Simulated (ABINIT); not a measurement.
Crystal: HfB.

```
CELL_PARAMETERS angstrom
0.00000 2.31000 2.31000
2.31000 0.00000 2.31000
2.31000 2.31000 0.00000
ATOMIC_POSITIONS crystal
Hf 0.50000 0.50000 0.50000
B 0.00000 0.00000 0.00000
```

Base run:

- Program: ABINIT 10.8.3 (patched build)
- Functional: PBE
- Potentials or basis: JTH PAW PBE v2.0
- Cutoff: 517 eV
- k mesh: 10 × 10 × 10
- Occupations: fermi-dirac, width 0.05 eV
- Spin: no spin polarisation

Its results: band gap on the k mesh none (metal or under the smearing width); pressure 30.8 GPa.

The run is repeated on the same cell with these changes: functional from PBE to PBEsol; potentials or basis from JTH PAW PBE v2.0 to PseudoDojo NC SR PBEsol v0.4.1 standard; cutoff from 517 eV to 1034 eV. What comes out?

Band gap on the k mesh none (metal or under the smearing width); pressure 24.6 GPa.

Caveats: the pressure on the cell as given is tens of GPa (some runs).

Not every run made on this cell is shown here.

Wall-clock times with 2 atoms in the input: PBE band structure, 33 s on one thread of Arm Neoverse V1; PBEsol band structure, 50 s on one thread of Intel Xeon 6975P-C (Granite Rapids). Launch command: `abinit run.abi > log 2>&1`. This isn't a like-for-like benchmark. The hosts were shared with other jobs.
